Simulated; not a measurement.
# Zr3Ag (Pm-3m): frozen displacement of one atom, by script

Wanted for Zr3Ag (Pm-3m): a frozen displacement of one atom.

Computed with an electronic-structure code through its Python package. Level of theory: DFT LDA, plane waves, PAW.

### 1 The system

The structure is cubic, space group Pm-3m (No. 221). Conventional cell: a = 4.416 Å, b = 4.416 Å, c = 4.416 Å, α = 90.00°, β = 90.00°, γ = 90.00°. Zr (site symmetry 4/mmm) is surrounded by 8 Zr at 3.12 Å and 4 Ag at 3.12 Å. Around Ag (site symmetry m-3m) lie 12 Zr at 3.12 Å.

No structure file is read: the coordinates are typed or built in the script.

### 2 The script

zr3ag_push.py

```python
"""Energy and force of Zr3Ag as one atom is pushed off its site."""

import dft as az
import numpy as np
from pymatgen.core import Lattice, Structure
from pymatgen.io.ase import AseAtomsAdaptor

pmg_structure = Structure(
    Lattice([(4.416495, 0.0, 0.0), (0.0, 4.416495, 0.0), (0.0, 0.0, 4.416495)]),
    ["Zr", "Zr", "Zr", "Ag"],
    [
        (0.5, 0.5, 0.0),
        (0.0, 0.5, 0.5),
        (0.5, 0.0, 0.5),
        (0.0, 0.0, 0.0),
    ],
)
system = az.Crystal.from_ase(AseAtomsAdaptor.get_atoms(pmg_structure))

inverse = np.linalg.inv(np.array(system.lattice.vectors))
home = np.array(system.sites[1].position)
values = np.linspace(-0.2, 0.2, 5)
energies, pulls = [], []
for shift in values:
    moved = system.move(1, to=home + shift * inverse[0])
    job = (
        moved.calculation()
        .functional("LDA")
        .basis(21 * az.Ha)
        .kpoints(5)
        .occupations("gaussian", width=0.15)
        .forces()
    )
    summary = job.run().report
    energies.append(summary["free_energy_ev"])
    pulls.append(summary["forces_ev_ang"][1][0])

# the force is minus the slope of the free energy
print("shift (A)   dE (eV)   force along x (eV/A)")
for shift, e, f in zip(values, energies, pulls):
    print(f"{shift:8.3f} {e - energies[2]:10.5f} {f:12.4f}")
print(f"stiffness from energies {2 * np.polyfit(values, energies, 2)[0]:.3f}, from forces {-np.polyfit(values, pulls, 1)[0]:.3f} eV/A^2")
```

### 3 Launch

Run with:

```
$ python zr3ag_push.py
```

The program printed:

```text
shift (A)   dE (eV)   force along x (eV/A)
  -0.200    0.13133       1.3228
  -0.100    0.03285       0.6551
   0.000    0.00000       0.0000
   0.100    0.03285      -0.6551
   0.200    0.13133      -1.3228
stiffness from energies 6.566, from forces 6.601 eV/A^2
```

It took 27 s on 1 thread of Arm Neoverse V1, shared host; peak memory 0.48 GiB.

### 4 Run by run

From the records of these 5 runs:

| run | shift of atom 2 from run 1 (Å) | energy from run 3 (meV/atom) | SCF cycles | CPU time (s) |
| --- | --- | --- | --- | --- |
| 1 | 0.000 | 32.83 | 7 | 6 |
| 2 | 0.100 | 8.21 | 7 | 5.6 |
| 3 | 0.200 | 0.00 | 7 | 1.9 |
| 4 | 0.300 | 8.21 | 7 | 5.5 |
| 5 | 0.400 | 32.83 | 7 | 5.9 |

Energies are free energies F = E - TS of the smeared occupations. 

### 5 What came out

| quantity | value |
| --- | --- |
| runs compared | 5 |
| range of energy | 32.83 meV/atom |
| lowest point, shift of atom 2 from run 1 (Å) | 0.200 |

What this shows: The curvature of the energy gives 6.566 eV/Å² and the slope of the force 6.601 eV/Å², a positive curvature. Reading the output:
- No spin polarisation was allowed.
- For a metal this k-point mesh is coarse: on a finer one energies can move by several to tens of meV an atom and pressures by half a GPa or more, differences at one mesh by less.
- In a metal a curvature from energy changes of a few meV or less hangs on mesh and smearing, in size and even in sign.
- This cell is a computed structure, which may not be the phase found in nature.
- All periodic images of the atom move with it, so the curvature is one diagonal element of the zone-centre force constants and no normal mode; a positive value doesn't exclude soft modes in which several atoms move.
